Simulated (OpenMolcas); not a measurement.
# Nb²⁺ among point charges: CASSCF levels and susceptibility

How does a field of 6 point charges split the states of Nb²⁺, and what χT follows?

Program: OpenMolcas 26.06. Level of theory: state-averaged CASSCF, spin-orbit coupling by RASSI with atomic mean-field integrals. These are calculated values, not measurements, unless marked.

1 further run of the same task is left out (it didn't finish).

### 1 What is computed

| Property | Result |
| --- | --- |
| Species | Nb²⁺ (niobium, Z = 41, 39 electrons) |
| Basis | ANO-RCC-VDZP [6s5p3d1f], 43 functions |
| Scalar Hamiltonian | DKH2, point nucleus |
| Inactive shells | 1s 2s 2p 3s 3p 3d 4s 4p |
| Active space | 3 electrons in 5 orbitals (4d) |
| Some configurations of this space | 4d3 |
| Orbitals | optimised for each spin and parity, averaged over all roots |

Outer shells as boxes (Hund's rule):

4d3
```
4d [↑ ][↑ ][↑ ][  ][  ]
```

The ion sits among 6 point charges of -1 e arranged as an octahedron (Oh), 1.65 Å from the ion. The active orbitals were held to one l.

The work runs as a chain of OpenMolcas steps in one folder; each step below is one input file. Labels, J, g values, rates, χT and fits are worked out afterwards by a script from the matrices that RASSI stores. The input lists half of the charges; inversion (Group=XYZ) makes the rest.

### 2 Basis and integrals

Input file a.inp:

```
&GATEWAY
Coord
1

Nb 0.0 0.0 0.0
Basis=ANO-RCC-VDZP
Group=XYZ
NoMove
AngMom=0.0 0.0 0.0
AMFI
XField
3 Angstrom 0
1.650000 0.000000 0.000000 -1.000000
0.000000 1.650000 0.000000 -1.000000
0.000000 0.000000 1.650000 -1.000000
&SEWARD
```

Run with:

```
$ OMP_NUM_THREADS=1 MOLCAS_MEM=1689 MOLCAS_PROJECT=a pymolcas a.inp > a.log
```

Log:

```text
Basis set label: NB.ANO-RCC...6S5P3D1F.

      Electronic valence basis set:
      ------------------
      Associated Effective Charge  41.000000 au
      Associated Actual Charge     41.000000 au
      Nuclear Model: Point charge

      Shell  nPrim  nBasis  Cartesian Spherical Contaminant
         s      21       6        X
         p      18       5        X
         d      13       3                 X
         f       6       1                 X
                  Relativistic Douglas-Kroll-Hess integrals:
                    - DKH order of Hamiltonian: 2
                    - DKH order of Properties : 0
                  Atomic mean-field integrals
```

### 3 Reference wave functions, quartets of even parity, 10 roots

Input file a.inp:

```
&RASSCF
FileOrb=start.orb
Symmetry=1
Spin=4
nActEl=3 0 0
Inactive=9 9
Ras2=5 0
CIRoot=10 10 1
SDav=10
CIMx=300
Iter=120 100
PrWF=0.3
OrbListing=Nothing
MaxOrb=0
SupSym
1
15 4 5 6 7 8 10 11 12 13 14 17 18 19 20 21
0
>>> COPY $Project.JobIph JOB001
```

start.orb holds the contracted functions of the basis, ordered by shell, or the orbitals of the step before.

Log (excerpt; [...] marks lines left out):

```text
[...]
      Number of active orbitals                  5
[...]
      Spin quantum number                      1.5
[...]
      Active orbitals                            5   0
[...]
      Number of CSFs                            10
      Number of root(s) required                10
[...]
      Convergence after  9 iterations
[...]
      Natural orbitals and occupation numbers for root  1
      sym 1:   1.000000   1.000000   1.000000  -0.000000   0.000000
      Natural orbitals and occupation numbers for root  2
      sym 1:   0.000546   0.999454   0.000546   1.000000   0.999454
      Natural orbitals and occupation numbers for root  3
      sym 1:   1.000000   0.107800   0.892200   0.892200   0.107800
::    RASSCF root number  1 Total energy:  -3820.21626850
::    RASSCF root number  2 Total energy:  -3820.10228196
::    RASSCF root number  3 Total energy:  -3820.10228196
[...]
::    RASSCF root number  7 Total energy:  -3820.07251076
::    RASSCF root number  8 Total energy:  -3819.96651843
::    RASSCF root number  9 Total energy:  -3819.96651843
::    RASSCF root number 10 Total energy:  -3819.96651843
```

### 4 Reference wave functions, doublets of even parity, 40 roots

Input file a.inp:

```
&RASSCF
FileOrb=start.orb
Symmetry=1
Spin=2
nActEl=3 0 0
Inactive=9 9
Ras2=5 0
CIRoot=40 40 1
SDav=40
CIMx=300
Iter=120 100
PrWF=0.3
OrbListing=Nothing
MaxOrb=0
SupSym
1
15 4 5 6 7 8 10 11 12 13 14 17 18 19 20 21
0
>>> COPY $Project.JobIph JOB002
```

Log (excerpt; [...] marks lines left out):

```text
[...]
      Number of active orbitals                  5
[...]
      Spin quantum number                      0.5
[...]
      Active orbitals                            5   0
[...]
      Number of CSFs                            40
      Number of root(s) required                40
[...]
      Convergence after  8 iterations
[...]
      Natural orbitals and occupation numbers for root  1
      sym 1:   1.003254   0.013406   0.001826   0.990224   0.991290
      Natural orbitals and occupation numbers for root  2
      sym 1:   0.986592   0.013406   0.001826   0.999621   0.998555
      Natural orbitals and occupation numbers for root  3
      sym 1:   1.000198   0.002868   0.003751   0.994946   0.998237
::    RASSCF root number  1 Total energy:  -3820.16891408
::    RASSCF root number  2 Total energy:  -3820.16891408
::    RASSCF root number  3 Total energy:  -3820.16710043
[...]
::    RASSCF root number 27 Total energy:  -3819.92703336
::    RASSCF root number 28 Total energy:  -3819.92703336
::    RASSCF root number 29 Total energy:  -3819.92703336
::    RASSCF root number 30 Total energy:  -3819.91626494
```

### 5 State interaction with spin-orbit coupling

Input file a.inp:

```
&RASSI
NrOfJobIphs=2 10 40
1 2 3 4 5 6 7 8 9 10
1 2 3 4 5 6 7 8 9 10 11 12 13 14 15 16 17 18 19 20 21 22 23 24 25 26 27
28 29 30 31 32 33 34 35 36 37 38 39 40
IphNames
JOB001
JOB002
EJob
SpinOrbit
DIPRint=1.0
SOCoupling=1000.0
Subsets=2
Property=9
'ANGMOM' 1 'ANGMOM' 2 'ANGMOM' 3 'MLTPL  1' 1 'MLTPL  1' 2 'MLTPL  1' 3
'AMFI' 1 'AMFI' 2 'AMFI' 3
SOProperty=3
'ANGMOM' 1 'ANGMOM' 2 'ANGMOM' 3
```

Log (excerpt; [...] marks lines left out):

```text
SPIN-FREE ENERGIES:
  (Shifted by EMIN (a.u.) =      -3820.2162684990)
 SF State       Relative EMIN(au)   Rel lowest level(eV)    D:o, cm**(-1)      L_eff
     1             0.0000000000        0.0000000000              0.0000         2.9
    11             0.0473544148        1.2885792729          10393.0927         3.8
    12             0.0473544148        1.2885792729          10393.0927         3.8
    13             0.0491680739        1.3379314512          10791.1449         3.8
    14             0.0491680739        1.3379314512          10791.1449         3.8
    15             0.0491680739        1.3379314512          10791.1449         3.8
    16             0.0747920150        2.0351944075          16414.9499         3.4
    17             0.0747920150        2.0351944075          16414.9499         3.4
    18             0.0747920150        2.0351944075          16414.9499         3.4
     2             0.1139865391        3.1017317413          25017.1536         2.9
[...]
Eigenvalues of complex Hamiltonian:
   -----------------------------------
  (Shifted by EMIN (a.u.) =      -3820.2162684990)
 SO State       Relative EMIN(au)   Rel lowest level(eV)    D:o, cm**(-1)     J-value
     1            -0.0001100513        0.0000000000              0.0000         2.7
     2            -0.0001100513        0.0000000000              0.0000         2.7
     3            -0.0001100513        0.0000000000              0.0000         2.7
     4            -0.0001100513        0.0000000000              0.0000         2.6
     5             0.0471819530        1.2868809945          10379.3952         2.7
     6             0.0471819530        1.2868809945          10379.3952         2.7
     7             0.0471819530        1.2868809945          10379.3952         3.3
     8             0.0471819530        1.2868809945          10379.3952         3.3
     9             0.0489145538        1.3340274648          10759.6571         3.1
    10             0.0489145538        1.3340274648          10759.6571         3.1
    11             0.0489145538        1.3340274645          10759.6571         3.4
[...]
```

Time for these steps: 8.4 s (1 thread of Arm Neoverse V2, shared host).

Spin-free states, with their symmetry labels:

```
state  degeneracy  E (cm-1)  free-ion L (%)
  4A2           1         0         F (100)
   2E           2     10393          G (56)
  2T1           3     10791          H (37)
  2T2           3     16415          D (49)
  4T2           3     25017         F (100)
  4T1           3     31551          P (67)
  2A1           1     33520         G (100)
  2T1           3     35791          H (54)
  2T2           3     36188          G (55)
   2E           2     36773          H (50)
  2T1           3     40768          F (40)
  2T2           3     43515          F (60)
  2A2           1     45035         F (100)
   2E           2     52353          D (84)
  4T1           3     54814          F (67)
  2T1           3     63480          H (61)
  2T2           3     65843          G (37)
  2T1           3     69505          F (52)
  2T2           3     82353          D (71)
   2E           2     98672          D (43)
```

With spin-orbit coupling:

```json
{"E (cm-1)": "0.0", "Degeneracy": "4", "Label": "Γ8", "2S+1": "4", "g": ""}
{"E (cm-1)": "10379", "Degeneracy": "4", "Label": "Γ8", "2S+1": "2", "g": ""}
{"E (cm-1)": "10760", "Degeneracy": "4", "Label": "Γ8", "2S+1": "2", "g": ""}
{"E (cm-1)": "10836", "Degeneracy": "2", "Label": "Γ6", "2S+1": "2", "g": "0.68 0.68 0.68"}
{"E (cm-1)": "16386", "Degeneracy": "4", "Label": "Γ8", "2S+1": "2", "g": ""}
{"E (cm-1)": "16535", "Degeneracy": "2", "Label": "Γ7", "2S+1": "2", "g": "2.11 2.11 2.11"}
{"E (cm-1)": "24907", "Degeneracy": "2", "Label": "Γ7", "2S+1": "4", "g": "2.94 2.94 2.94"}
{"E (cm-1)": "24990", "Degeneracy": "4", "Label": "Γ8", "2S+1": "4", "g": ""}
{"E (cm-1)": "25112", "Degeneracy": "4", "Label": "Γ8", "2S+1": "4", "g": ""}
{"E (cm-1)": "25117", "Degeneracy": "2", "Label": "Γ6", "2S+1": "4", "g": "2.40 2.40 2.40"}
{"E (cm-1)": "31518", "Degeneracy": "2", "Label": "Γ6", "2S+1": "4", "g": "3.20 3.20 3.20"}
{"E (cm-1)": "31569", "Degeneracy": "4", "Label": "Γ8", "2S+1": "4", "g": ""}
{"E (cm-1)": "31594", "Degeneracy": "2", "Label": "Γ7", "2S+1": "4", "g": "2.08 2.08 2.08"}
{"E (cm-1)": "31595", "Degeneracy": "4", "Label": "Γ8", "2S+1": "4", "g": ""}
{"E (cm-1)": "33567", "Degeneracy": "2", "Label": "Γ6", "2S+1": "2", "g": "2.17 2.17 2.17"}
{"E (cm-1)": "35673", "Degeneracy": "2", "Label": "Γ6", "2S+1": "2", "g": "0.97 0.97 0.97"}
{"E (cm-1)": "35882", "Degeneracy": "4", "Label": "Γ8", "2S+1": "2", "g": ""}
{"E (cm-1)": "36168", "Degeneracy": "2", "Label": "Γ7", "2S+1": "2", "g": "0.01 0.01 0.01"}
{"E (cm-1)": "36186", "Degeneracy": "4", "Label": "Γ8", "2S+1": "2", "g": ""}
{"E (cm-1)": "36832", "Degeneracy": "4", "Label": "Γ8", "2S+1": "2", "g": ""}
{"E (cm-1)": "40759", "Degeneracy": "2", "Label": "Γ6", "2S+1": "2", "g": "0.16 0.16 0.16"}
{"E (cm-1)": "40810", "Degeneracy": "4", "Label": "Γ8", "2S+1": "2", "g": ""}
{"E (cm-1)": "43375", "Degeneracy": "2", "Label": "Γ7", "2S+1": "2", "g": "0.90 0.90 0.90"}
{"E (cm-1)": "43613", "Degeneracy": "4", "Label": "Γ8", "2S+1": "2", "g": ""}
```

Principal g values are given for doublets only; a zero marks a field direction without first-order Zeeman splitting.

Powder χT (cm³ K/mol): 1.80 at 2 K, 1.80 at 5 K, 1.80 at 10 K, 1.80 at 20 K, 1.80 at 50 K, 1.81 at 100 K, 1.81 at 150 K, 1.81 at 200 K, 1.82 at 250 K, 1.82 at 300 K.

A ligand-field fit to the states below 45000 cm-1 gives 10Dq = 25612 cm-1, B = 575 cm-1 and C = 2063 cm-1 (C/B = 3.59), with a deviation of 241 cm-1.

Orbitals of the lowest block (energies include the constant potential of the surroundings):

```
shell     space  energy (hartree)  mean occupation  ⟨r²⟩ (bohr²)
   1s  inactive         -700.1534            2.000       0.00172
   2s  inactive          -99.7304            2.000        0.0292
   2p  inactive          -88.7468            6.000        0.0231
   3s  inactive          -16.9058            2.000         0.222
   3p  inactive          -13.2052            6.000         0.228
   3d  inactive           -7.1371           10.000         0.224
   4s  inactive           -1.5346            2.000          1.52
   4p  inactive           -0.4434            6.000          1.89
   4d      RAS2                              3.000          6.12
```

### 6 Summary of results

```
                                            quantity                            value
                                              method                           CASSCF
                              spin-free ground state  4A2, 1-fold in its orbital part
first state of the same spin within the active space                4T2 at 25000 cm⁻¹
                                        lowest level                        4-fold Γ8
                                          next level                     10379.4 cm⁻¹
                                         χT at 300 K                   1.82 cm³ K/mol
                           effective moment at 300 K                          3.82 μB
```

**Reading.** The spin-free ground state (4A2) comes to 100 % from free-ion F terms and keeps the highest spin of the shell. χT at 300 K is 1.82, against 1.88 cm³ K/mol for the spin alone; near agreement at one temperature doesn't show that the orbital moment is quenched. A ligand-field fit to the states below 45000 cm-1 gives 10Dq = 25612 cm-1, B = 575 cm-1 and C = 2063 cm-1 (C/B = 3.59), with a deviation of 241 cm-1. The field of point charges can differ much from that of real complexes. This is an electrostatic model: the charges have no orbitals.
